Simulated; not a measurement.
# InSb: a test of stability by relaxation, part 2 of 2

Aim: for InSb, disturb the structure and relax it again and break the symmetry and see whether a relaxation comes back.

DFT PBEsol, scalar-relativistic, plane waves, PAW. Earlier steps stand in the parts before.

## 7. Single point of the disturbed structure

File input.yaml:

```yaml
crystal:
  lattice:
    - [0.0, 3.2599290654, 3.2599290654]
    - [3.2599290654, 0.0, 3.2599290654]
    - [3.2599290654, 3.2599290654, 0.0]
  atoms:
    - { symbol: In, position: [0.002945556, -0.1527726326, 0.0130713667] }
    - { symbol: Sb, position: [0.747054444, 0.9027726326, 0.7369286333] }
basis:
  ecutwfc: 420
kpoints:
  mp_grid: { grid: [10, 10, 10] }
hamiltonian:
  xc: pbesol
scf:
  occupations: { method: gaussian, width: 0.15 }
output:
  forces: true
  stress: true
  eigenvalues: true
```

Command:

```
$ dft run input.yaml --threads 1 --pin off --max-ram 2560MiB --backend cpu --events-out ev --progress --plain --runs-dir out
```

Log (excerpt; [...] marks lines left out):

```text
Warning: RAYON_NUM_THREADS=1 ignored (pool sized by the plan → 1); use --threads N
[...]
Pseudopotentials: kind: paw
Pseudopotential: In, paw, valence charge 13, recommended cutoff 420 eV (normal), In.paw
Pseudopotential: Sb, paw, valence charge 15, recommended cutoff 420 eV (normal), Sb.paw
Functional definition: PBEsol
[...]
Crystal: 2 atoms, lattice volume = 69.287 Å³
Basis set: ecut = 420 eV, 1363 PW (Γ), exchange–correlation on 64×64×64 points (8 copies of the dense FFT grid, shifted against one another)
Bands: 18, of which v1, the nominal top of the filled ones, is band 14 counted from 1 (13 counted from 0)
Symmetry: 1 space group operations
Space group: P1 (ITA 1), of the structure as read, at distance tolerance 4.1e-5 Å
k-points: 504 of 1000 (time reversal used)
[...]
SCF iter   1: F=—  HF=-11927.643994 eV  |F-HF|=—  |Δ(HF+E_count)|=         —  Δρ=4.26e-3  dr2=1.56e-2  ethr=1.77e-3  ⟨swp⟩=6.1  Hψ=51040  notcnv=0
[...]
SCF iter   7: F=-11927.639839 eV  HF=-11927.639839 eV  |F-HF|=3.28e-8  |Δ(HF+E_count)|=   2.72e-7  Δρ=6.85e-6  dr2=5.36e-8  ethr=3.57e-10  ⟨swp⟩=7.4  Hψ=45906  notcnv=0
[...]
SCF converged after 7 iterations
Free energy (F): -11927.639839 eV
[...]
E sigma→0 (E₀):  -11927.636030 eV
Entropy (-TS):   -0.007618 eV (-3.809 meV/atom)
Fermi energy:    6.908503 eV
[...]
--- Forces (eV/Å), atoms counted from 1 ---
  atom   1  In     7.97996266    19.03975950     7.35888771
  atom   2  Sb    -7.97995774   -19.03977179    -7.35888759
[...]
--- Stress (GPa, compression-positive) ---
        8.796414      28.656820      12.555590
       28.656821      70.448631      25.989921
       12.555590      25.989921       6.568228
  P = ⅓ Tr σ = 28.6044 GPa (286.044 kbar)
--- Band table (eV; the first three rows and the last of 504) ---
  k-point 0: bands = ["-22.6571", "-22.2573", "-22.1791", "-21.8160", "-21.8144", "-9.6080", "-9.0000", "-8.8899", "-8.4083", "-8.3920", "-3.8121", "5.3412", "6.2247", "7.1306", "7.3858", "9.2877", "11.0932", "12.4955"]
[...]
```

Wall time 59 s (1 thread of Intel Xeon Platinum 8259CL at 2.50GHz (Skylake/Cascade Lake), shared host); peak memory 0.92 GiB.

## 8. Relaxing from there

Edit input.yaml of step 7 so:

```diff
@@ -20 +20,5 @@
   eigenvalues: true
+relax:
+  adjacent_minimum: "off"
+  f_tol: 0.01
+  max_steps: 80
```

Command:

```
$ dft run input.yaml --threads 1 --pin off --max-ram 2560MiB --backend cpu --events-out ev --progress --plain --runs-dir out
```

Log:

```text
Warning: output.stress: scf.convergence.dr2_threshold = 1e-7 eV (the SCF's general default) is looser than the 2e-10 eV advised for a printed stress (1e-10 eV for each atom of the cell: 2). What an SCF threshold leaves in a stress goes as its square root, and in the free energy as the threshold itself, and one threshold admits the most on a small cell: of the crystals measured, under no hybrid functional and no lock of the moments, on runs that ended without the residual-converged pass, on stresses that held no estimate of that error, the worst erred by over 100 MPa in a component at 1e-7 eV an atom and by under 5 at 1e-10. Every solve of this run answers to scf.convergence.dr2_threshold, and the tensor of one is reported: a single SCF on the reported geometry and on this run's grids (its basis.xc_grid and basis.ecutrho_ratio typed), with scf.convergence.dr2_threshold at 2e-10 eV or tighter, prints it and tightens no other solve. Else set scf.convergence.dr2_threshold to 2e-10 eV or tighter. The threshold is an SCF's pass mark: one that does not reach it within its budget of iterations ends unconverged, or closes short of it on a stop that the run arms, and scf.convergence.dr2_threshold's page says what that costs each kind of run
Warning: RAYON_NUM_THREADS=1 ignored (pool sized by the plan → 1); use --threads N
Engine: dft, x86_64-unknown-linux-gnu
Pseudopotentials: kind: paw
Pseudopotential: In, paw, valence charge 13, recommended cutoff 420 eV (normal), In.paw
Pseudopotential: Sb, paw, valence charge 15, recommended cutoff 420 eV (normal), Sb.paw
Functional definition: PBEsol
  exchange = pbesol_x
  correlation = pbesol_c
Crystal: 2 atoms, lattice volume = 69.287 Å³
Basis set: ecut = 420 eV, 1363 PW (Γ), exchange–correlation on 64×64×64 points (8 copies of the dense FFT grid, shifted against one another)
Bands: 18, of which v1, the nominal top of the filled ones, is band 14 counted from 1 (13 counted from 0)
Symmetry: 1 space group operations
Space group: P1 (ITA 1), of the structure as read, at distance tolerance 4.1e-5 Å
k-points: 504 of 1000 (time reversal used)
Non-local potential: In, projectors of the file, l = 0: 2, l = 1: 2, l = 2: 2, l = 3: 2
Non-local potential: Sb, projectors of the file, l = 0: 2, l = 1: 2, l = 2: 2, l = 3: 2
PAW form: soft (Blöchl's): semilocal exchange-correlation on the pseudo side does not see the compensation charge
PAW frozen core: In, regenerated for the run's functional, and the local potential with it (the file was generated under x = pbe(κ = 0.804, μ = 0.2195149727645171), c = pbe(β = 0.06672455060314922))
PAW frozen core: Sb, regenerated for the run's functional, and the local potential with it (the file was generated under x = pbe(κ = 0.804, μ = 0.2195149727645171), c = pbe(β = 0.06672455060314922))
PAW one-centre angular grid: In, 590 points (default); XC on 64 Gauss nodes
PAW one-centre angular grid: Sb, 590 points (default); XC on 64 Gauss nodes
Initial density: superposition of atomic densities (neutral atoms: chi_scale 0, normalization atom), corrected by the library's trained network
Initial wavefunctions: pseudopotential atomic-orbital guess
Functional: x = pbesol(κ = 0.804, μ = 0.12345679012345678), c = pbesol(β = 0.046)
SCF iter   1: F=—  HF=-11927.643994 eV  |F-HF|=—  |Δ(HF+E_count)|=         —  Δρ=4.26e-3  dr2=1.56e-2  ethr=1.77e-3  ⟨swp⟩=6.1  Hψ=51040  notcnv=0
preconditioner: auto → Kerker (q_TF=auto, 2.346 Å⁻¹)  [metal: Δε(μ)=0.016 eV  Ē_g=14.579 eV  σ=0.150 eV  W_gap=0.06  n_scr=14 (ndim 8)  ℏωp=18.9 eV  f_vac=0.037  D(μ)=0.66/eV (n_scr^D=0)]
SCF iter   2: F=—  HF=-11927.641362 eV  |F-HF|=—  |Δ(HF+E_count)|=   2.63e-3  Δρ=2.18e-3  dr2=5.69e-3  ethr=5.58e-5  ⟨swp⟩=2.0  Hψ=20011  notcnv=0
SCF iter   3: F=—  HF=-11927.639893 eV  |F-HF|=—  |Δ(HF+E_count)|=   1.47e-3  Δρ=5.12e-4  dr2=4.18e-4  ethr=2.03e-5  ⟨swp⟩=3.0  Hψ=16128  notcnv=0
SCF iter   4: F=—  HF=-11927.639833 eV  |F-HF|=—  |Δ(HF+E_count)|=   6.07e-5  Δρ=1.90e-4  dr2=5.85e-5  ethr=1.49e-6  ⟨swp⟩=2.0  Hψ=10498  notcnv=0
SCF iter   5: F=—  HF=-11927.639837 eV  |F-HF|=—  |Δ(HF+E_count)|=   4.19e-6  Δρ=7.33e-5  dr2=5.89e-6  ethr=2.09e-7  ⟨swp⟩=2.1  Hψ=11445  notcnv=0
SCF iter   6: F=-11927.639839 eV  HF=-11927.639838 eV  |F-HF|=2.09e-7  |Δ(HF+E_count)|=   1.70e-6  Δρ=2.51e-5  dr2=5.39e-7  ethr=8.93e-9  ⟨swp⟩=8.1  Hψ=45288  notcnv=0
SCF 1 converged in 6 iterations: F = -11927.639839 eV  dr2 = 5.39e-7
relax step   1: F+E_penalty+E_count = -11927.63983862 eV  Δ(F+E_penalty+E_count) = +0.000e0 eV  max|allowed force component| = 1.904e1 eV/Å  Δτ_max = 0.0000 Å  (6 SCF iters, dr2 threshold 2.50e-6 eV, accepted)
Initial density: handed on by an earlier stage of this run
Initial wavefunctions: those handed on with the density
iter 1 solved again at ethr=6.85e-4 eV; its pass at ethr=3.10e-3 eV (dr2=1.92e-1 eV) is discarded
SCF iter   1: F=—  HF=-11932.199293 eV  |F-HF|=—  |Δ(HF+E_count)|=         —  Δρ=1.78e-2  dr2=1.93e-1  ethr=6.85e-4  ⟨swp⟩=1.0  Hψ=58552  notcnv=0
preconditioner: auto → Kerker (q_TF=auto, 2.346 Å⁻¹)  [metal: Δε(μ)=0.011 eV  Ē_g=14.305 eV  σ=0.150 eV  W_gap=0.04  n_scr=14 (ndim 8)  ℏωp=18.9 eV  f_vac=0.026  D(μ)=0.70/eV (n_scr^D=0)]
SCF iter   2: F=—  HF=-11932.147693 eV  |F-HF|=—  |Δ(HF+E_count)|=   5.16e-2  Δρ=8.09e-3  dr2=4.83e-2  ethr=6.85e-4  ⟨swp⟩=2.0  Hψ=15334  notcnv=0
SCF iter   3: F=—  HF=-11932.133945 eV  |F-HF|=—  |Δ(HF+E_count)|=   1.37e-2  Δρ=1.74e-3  dr2=3.96e-3  ethr=1.72e-4  ⟨swp⟩=2.0  Hψ=12452  notcnv=0
SCF iter   4: F=—  HF=-11932.133259 eV  |F-HF|=—  |Δ(HF+E_count)|=   6.86e-4  Δρ=4.79e-4  dr2=2.46e-4  ethr=1.41e-5  ⟨swp⟩=2.7  Hψ=12815  notcnv=0
SCF iter   5: F=—  HF=-11932.133307 eV  |F-HF|=—  |Δ(HF+E_count)|=   4.83e-5  Δρ=1.61e-4  dr2=3.78e-5  ethr=3.57e-7  ⟨swp⟩=6.1  Hψ=51163  notcnv=0
SCF iter   6: F=-11932.133324 eV  HF=-11932.133323 eV  |F-HF|=1.60e-6  |Δ(HF+E_count)|=   1.55e-5  Δρ=6.45e-5  dr2=4.92e-6  ethr=1.35e-7  ⟨swp⟩=7.0  Hψ=41225  notcnv=0
SCF 2 converged in 6 iterations: F = -11932.133324 eV  dr2 = 4.92e-6
relax step   2: F+E_penalty+E_count = -11932.13332430 eV  Δ(F+E_penalty+E_count) = -4.493e0 eV  max|allowed force component| = 4.047e0 eV/Å  Δτ_max = 0.1952 Å  (6 SCF iters, dr2 threshold 1.00e-4 eV, accepted)
iter 1 solved again at ethr=1.60e-4 eV; its pass at ethr=3.10e-3 eV (dr2=4.47e-2 eV) is discarded
SCF iter   1: F=—  HF=-11932.797508 eV  |F-HF|=—  |Δ(HF+E_count)|=         —  Δρ=8.76e-3  dr2=4.40e-2  ethr=1.60e-4  ⟨swp⟩=1.0  Hψ=58033  notcnv=0
preconditioner: auto → Kerker (q_TF=auto, 2.346 Å⁻¹)  [metal: Δε(μ)=0.011 eV  Ē_g=13.919 eV  σ=0.150 eV  W_gap=0.04  n_scr=14 (ndim 8)  ℏωp=18.9 eV  f_vac=0.018  D(μ)=0.86/eV (n_scr^D=0)]
SCF iter   2: F=—  HF=-11932.787082 eV  |F-HF|=—  |Δ(HF+E_count)|=   1.04e-2  Δρ=4.31e-3  dr2=1.25e-2  ethr=1.57e-4  ⟨swp⟩=2.0  Hψ=13167  notcnv=0
SCF iter   3: F=—  HF=-11932.784160 eV  |F-HF|=—  |Δ(HF+E_count)|=   2.92e-3  Δρ=9.82e-4  dr2=1.35e-3  ethr=4.45e-5  ⟨swp⟩=2.4  Hψ=13674  notcnv=0
SCF iter   4: F=—  HF=-11932.783966 eV  |F-HF|=—  |Δ(HF+E_count)|=   1.93e-4  Δρ=3.19e-4  dr2=1.74e-4  ethr=4.83e-6  ⟨swp⟩=2.0  Hψ=10316  notcnv=0
SCF iter   5: F=—  HF=-11932.783982 eV  |F-HF|=—  |Δ(HF+E_count)|=   1.60e-5  Δρ=1.13e-4  dr2=1.78e-5  ethr=3.57e-7  ⟨swp⟩=5.6  Hψ=47362  notcnv=0
SCF iter   6: F=-11932.783989 eV  HF=-11932.783989 eV  |F-HF|=3.13e-7  |Δ(HF+E_count)|=   6.13e-6  Δρ=3.88e-5  dr2=1.51e-6  ethr=6.37e-8  ⟨swp⟩=6.5  Hψ=39267  notcnv=0
SCF 3 converged in 6 iterations: F = -11932.783989 eV  dr2 = 1.51e-6
relax step   3: F+E_penalty+E_count = -11932.78398885 eV  Δ(F+E_penalty+E_count) = -6.507e-1 eV  max|allowed force component| = 1.604e0 eV/Å  Δτ_max = 0.2000 Å  (6 SCF iters, dr2 threshold 1.00e-4 eV, accepted)
[... 8 lines left out ...]
relax step   4: F+E_penalty+E_count = -11933.02783661 eV  Δ(F+E_penalty+E_count) = -2.438e-1 eV  max|allowed force component| = 3.395e-1 eV/Å  Δτ_max = 0.1983 Å  (5 SCF iters, dr2 threshold 1.00e-4 eV, accepted)
[... 7 lines left out ...]
relax step   5: F+E_penalty+E_count = -11933.05379480 eV  Δ(F+E_penalty+E_count) = -2.596e-2 eV  max|allowed force component| = 5.824e-2 eV/Å  Δτ_max = 0.0744 Å  (5 SCF iters, dr2 threshold 7.20e-6 eV, accepted)
[... 8 lines left out ...]
relax step   6: F+E_penalty+E_count = -11933.06469462 eV  Δ(F+E_penalty+E_count) = -1.090e-2 eV  max|allowed force component| = 2.861e-2 eV/Å  Δτ_max = 0.0753 Å  (6 SCF iters, dr2 threshold 2.12e-7 eV, accepted)
[... 10 lines left out ...]
relax step   7: F+E_penalty+E_count = -11933.07037493 eV  Δ(F+E_penalty+E_count) = -5.680e-3 eV  max|allowed force component| = 9.061e-3 eV/Å  Δτ_max = 0.2000 Å  (8 SCF iters, accepted)
[... 7 lines left out ...]
relax step   8: F+E_penalty+E_count = -11933.07077978 eV  Δ(F+E_penalty+E_count) = -4.049e-4 eV  max|allowed force component| = 9.039e-3 eV/Å  Δτ_max = 0.0131 Å  (5 SCF iters, accepted)
SCF iter   1: F=—  HF=-11933.071211 eV  |F-HF|=—  |Δ(HF+E_count)|=         —  Δρ=5.46e-4  dr2=2.03e-4  ethr=7.55e-6  ⟨swp⟩=3.4  Hψ=27217  notcnv=0
preconditioner: auto → Kerker (q_TF=auto, 2.346 Å⁻¹)  [metal: Δε(μ)=0.027 eV  Ē_g=13.208 eV  σ=0.150 eV  W_gap=0.10  n_scr=14 (ndim 8)  ℏωp=18.9 eV  f_vac=0.005  D(μ)=1.86/eV (n_scr^D=14)]
SCF iter   2: F=—  HF=-11933.071169 eV  |F-HF|=—  |Δ(HF+E_count)|=   4.26e-5  Δρ=2.79e-4  dr2=5.89e-5  ethr=7.24e-7  ⟨swp⟩=2.3  Hψ=15784  notcnv=0
SCF iter   3: F=—  HF=-11933.071160 eV  |F-HF|=—  |Δ(HF+E_count)|=   9.25e-6  Δρ=6.41e-5  dr2=3.92e-6  ethr=2.10e-7  ⟨swp⟩=2.0  Hψ=11635  notcnv=0
SCF iter   4: F=—  HF=-11933.071160 eV  |F-HF|=—  |Δ(HF+E_count)|=   1.20e-7  Δρ=1.07e-5  dr2=1.38e-7  ethr=1.40e-8  ⟨swp⟩=2.0  Hψ=10575  notcnv=0
SCF iter   5: F=-11933.071160 eV  HF=-11933.071160 eV  |F-HF|=9.42e-10  |Δ(HF+E_count)|=   5.33e-9  Δρ=3.24e-6  dr2=1.08e-8  ethr=3.57e-10  ⟨swp⟩=6.4  Hψ=39635  notcnv=0
SCF 9 converged in 5 iterations: F = -11933.071160 eV  dr2 = 1.08e-8
relax step   9: F+E_penalty+E_count = -11933.07115953 eV  Δ(F+E_penalty+E_count) = -3.797e-4 eV  max|allowed force component| = 8.603e-3 eV/Å  Δτ_max = 0.0126 Å  (5 SCF iters, accepted)
SCF iter   1: F=—  HF=-11933.080117 eV  |F-HF|=—  |Δ(HF+E_count)|=         —  Δρ=8.10e-3  dr2=4.23e-2  ethr=1.73e-3  ⟨swp⟩=6.4  Hψ=42201  notcnv=0
preconditioner: auto → Kerker (q_TF=auto, 2.346 Å⁻¹)  [metal: Δε(μ)=0.022 eV  Ē_g=13.245 eV  σ=0.150 eV  W_gap=0.08  n_scr=14 (ndim 8)  ℏωp=18.9 eV  f_vac=0.005  D(μ)=1.75/eV (n_scr^D=14)]
SCF iter   2: F=—  HF=-11933.071227 eV  |F-HF|=—  |Δ(HF+E_count)|=   8.89e-3  Δρ=4.13e-3  dr2=1.22e-2  ethr=1.51e-4  ⟨swp⟩=2.9  Hψ=15991  notcnv=0
Step cancelled. What follows is not a result of the run: it is the report of the last solve that finished, which converged after 5 SCF iterations.
Free energy (F): -11933.071160 eV
Harris-Foulkes:  -11933.071160 eV  (|F-HF|=9.42e-10)
Internal energy: -11933.050288 eV  (E = F + TS)
E sigma→0 (E₀):  -11933.060724 eV
Entropy (-TS):   -0.020872 eV (-10.436 meV/atom)
Fermi energy:    6.819190 eV
--- Per-component energies (eV) ---
  E_band       = -267.107965
  E_kinetic    = 445.020928
  E_local      = -2978.018605  (includes V_loc(G=0)·N_el)
  E_nonlocal   = 731.434739
  E_hartree    = 1260.854612
  E_xc         = -348.537963
  E_vxc        = -193.177653  (∫ρ·V_xc dr)
  E_paw        = -8581.927102  (= ΣΔE_a)
  E_vpaw       = -794.077640  (= ΣTr[D̂ρ^β])
  E_aug_tail   = 0.000023  (compensation charges beyond the density's cutoff)
  E_ewald      = -2462.444680
  E_core_change = 0.567760  (= ΣΔE_core)
  E_smearing   = -0.020872  (= −TS)
  E_closure    = 0.000000  (closes the sum)
  Σ components = -11933.071160   (vs F -11933.071160, Δ=0.00e0)
--- Forces (eV/Å), atoms counted from 1 ---
  atom   1  In    -0.00851840     0.00828692    -0.00860600
  atom   2  Sb     0.00851198    -0.00828050     0.00859954
  max |Σ_I F_I| component: 6.46e-6 eV/Å
--- Stress (GPa, compression-positive) ---
       -7.171619       0.013175      -0.013409
        0.013175      -7.176464       0.013238
       -0.013409       0.013238      -7.169794
  P = ⅓ Tr σ = -7.1726 GPa (-71.726 kbar)
--- Band table (eV; the first three rows and the last of 504) ---
  k-point 0: bands = ["-21.6557", "-21.6557", "-21.6518", "-21.6501", "-21.6501", "-7.3628", "-7.3627", "-7.3470", "-7.3440", "-7.3440", "-3.0842", "5.1797", "6.8241", "6.8245", "6.8614", "12.0086", "12.1502", "12.1526"]
  k-point 1: bands = ["-21.6557", "-21.6557", "-21.6517", "-21.6500", "-21.6500", "-7.3641", "-7.3640", "-7.3460", "-7.3437", "-7.3428", "-3.0016", "4.5600", "6.8317", "6.8595", "7.3044", "11.5442", "11.6997", "11.7409"]
  k-point 2: bands = ["-21.6557", "-21.6556", "-21.6514", "-21.6499", "-21.6496", "-7.3680", "-7.3677", "-7.3442", "-7.3420", "-7.3394", "-2.7625", "3.4838", "6.8622", "6.8900", "7.9325", "10.7561", "10.8602", "10.8959"]
  k-point 503: bands = ["-21.6556", "-21.6554", "-21.6505", "-21.6495", "-21.6486", "-7.3789", "-7.3781", "-7.3437", "-7.3326", "-7.3296", "-1.8211", "1.2428", "7.0550", "7.0831", "8.7400", "9.1956", "9.3421", "9.3724"]
End of that report.
Error: SIGTERM received: cancelled by the caller after 2 completed SCF iterations
```

It took 10 min on 1 thread of Intel Xeon Platinum 8259CL at 2.50GHz (Skylake/Cascade Lake), shared host.

The run hit its time limit, so its numbers aren't used.

## 9. Breaking the symmetry

All atoms moved at random, sigma 0.02 Å a component. Displacements in the unstrained cell, with the mean shift removed:

| atom | ux (Å) | uy (Å) | uz (Å) |
| --- | --- | --- | --- |
| In1 | -0.028 | 0.024 | -0.006 |
| Sb2 | 0.028 | -0.024 | 0.006 |

## 10. Single point of the disturbed structure

File input.yaml:

```yaml
crystal:
  lattice:
    - [0.0, 3.2599290654, 3.2599290654]
    - [3.2599290654, 0.0, 3.2599290654]
    - [3.2599290654, 3.2599290654, 0.0]
  atoms:
    - { symbol: In, position: [0.0070524087, -0.0088788209, 0.000179016] }
    - { symbol: Sb, position: [0.7429475913, 0.7588788209, 0.749820984] }
basis:
  ecutwfc: 420
kpoints:
  mp_grid: { grid: [10, 10, 10] }
hamiltonian:
  xc: pbesol
scf:
  occupations: { method: gaussian, width: 0.15 }
output:
  forces: true
  stress: true
  eigenvalues: true
```

Command:

```
$ dft run input.yaml --threads 1 --pin off --max-ram 2560MiB --backend cpu --events-out ev --progress --plain --runs-dir out
```

Log:

```text
Warning: RAYON_NUM_THREADS=1 ignored (pool sized by the plan → 1); use --threads N
Engine: dft, x86_64-unknown-linux-gnu
Pseudopotentials: kind: paw
Pseudopotential: In, paw, valence charge 13, recommended cutoff 420 eV (normal), In.paw
Pseudopotential: Sb, paw, valence charge 15, recommended cutoff 420 eV (normal), Sb.paw
Functional definition: PBEsol
  exchange = pbesol_x
  correlation = pbesol_c
Crystal: 2 atoms, lattice volume = 69.287 Å³
Basis set: ecut = 420 eV, 1363 PW (Γ), exchange–correlation on 64×64×64 points (8 copies of the dense FFT grid, shifted against one another)
Bands: 18, of which v1, the nominal top of the filled ones, is band 14 counted from 1 (13 counted from 0)
Symmetry: 1 space group operations
Space group: P1 (ITA 1), of the structure as read, at distance tolerance 4.1e-5 Å
k-points: 504 of 1000 (time reversal used)
Non-local potential: In, projectors of the file, l = 0: 2, l = 1: 2, l = 2: 2, l = 3: 2
Non-local potential: Sb, projectors of the file, l = 0: 2, l = 1: 2, l = 2: 2, l = 3: 2
PAW form: soft (Blöchl's): semilocal exchange-correlation on the pseudo side does not see the compensation charge
PAW frozen core: In, regenerated for the run's functional, and the local potential with it (the file was generated under x = pbe(κ = 0.804, μ = 0.2195149727645171), c = pbe(β = 0.06672455060314922))
PAW frozen core: Sb, regenerated for the run's functional, and the local potential with it (the file was generated under x = pbe(κ = 0.804, μ = 0.2195149727645171), c = pbe(β = 0.06672455060314922))
PAW one-centre angular grid: In, 590 points (default); XC on 64 Gauss nodes
PAW one-centre angular grid: Sb, 590 points (default); XC on 64 Gauss nodes
Initial density: superposition of atomic densities (neutral atoms: chi_scale 0, normalization atom), corrected by the library's trained network
Initial wavefunctions: pseudopotential atomic-orbital guess
Functional: x = pbesol(κ = 0.804, μ = 0.12345679012345678), c = pbesol(β = 0.046)
SCF iter   1: F=—  HF=-11933.637052 eV  |F-HF|=—  |Δ(HF+E_count)|=         —  Δρ=3.48e-3  dr2=1.29e-2  ethr=1.77e-3  ⟨swp⟩=5.7  Hψ=45881  notcnv=0
preconditioner: auto → Kerker (q_TF=auto, 2.346 Å⁻¹)  [metal: Δε(μ)=0.165 eV  Ē_g=13.869 eV  σ=0.150 eV  W_gap=0.47  n_scr=14 (ndim 8)  ℏωp=18.9 eV  f_vac=0.115  D(μ)=0.04/eV (n_scr^D=0)]
SCF iter   2: F=—  HF=-11933.632279 eV  |F-HF|=—  |Δ(HF+E_count)|=   4.77e-3  Δρ=2.25e-3  dr2=6.13e-3  ethr=4.62e-5  ⟨swp⟩=1.6  Hψ=14763  notcnv=0
SCF iter   3: F=—  HF=-11933.631233 eV  |F-HF|=—  |Δ(HF+E_count)|=   1.05e-3  Δρ=1.11e-3  dr2=6.45e-4  ethr=2.19e-5  ⟨swp⟩=2.2  Hψ=14094  notcnv=0
SCF iter   4: F=—  HF=-11933.631243 eV  |F-HF|=—  |Δ(HF+E_count)|=   1.07e-5  Δρ=3.85e-4  dr2=2.40e-4  ethr=2.30e-6  ⟨swp⟩=2.4  Hψ=15801  notcnv=0
SCF iter   5: F=—  HF=-11933.631318 eV  |F-HF|=—  |Δ(HF+E_count)|=   7.50e-5  Δρ=2.70e-4  dr2=9.53e-5  ethr=8.57e-7  ⟨swp⟩=2.0  Hψ=9755  notcnv=0
SCF iter   6: F=—  HF=-11933.631353 eV  |F-HF|=—  |Δ(HF+E_count)|=   3.50e-5  Δρ=1.44e-4  dr2=1.54e-5  ethr=3.40e-7  ⟨swp⟩=2.0  Hψ=11044  notcnv=0
SCF iter   7: F=—  HF=-11933.631353 eV  |F-HF|=—  |Δ(HF+E_count)|=   1.17e-7  Δρ=2.00e-5  dr2=3.06e-7  ethr=5.51e-8  ⟨swp⟩=2.0  Hψ=13609  notcnv=0
```

Run time: 59 s. Hardware: 1 thread of Intel Xeon Platinum 8259CL at 2.50GHz (Skylake/Cascade Lake), shared host.

The run hit its time limit, so its numbers aren't used.

## 11. Outcome

The summary covers parts 1 to 2. Changes of volume or cell count from the first structure of part 1.

| quantity | value |
| --- | --- |
| cost of the disturbance (test of stability by relaxation, step 3) | 11.2 meV/atom |
| end of the relaxation, from the reference (test of stability by relaxation, step 3) | +0.0 meV/atom |
| final space group (test of stability by relaxation, step 3) | F-43m (tolerance 0.05 Å; reference F-43m) |
| volume change (test of stability by relaxation, step 3) | -0.06 % |

**Reading.** Test of stability by relaxation, step 3: the relaxation returns to the undisturbed structure, within 1.5 meV/atom: a sign of a true local minimum against this disturbance. Test of stability by relaxation, step 6: one relaxation did not finish, so whether it returns stays open. Test of stability by relaxation, step 9: this part did not finish, so it gives no result. Spin-orbit coupling is left out for Sb. Where forces pass 15 eV/Å atoms stand far too close, the PAW spheres overlap strongly and those numbers are rough.
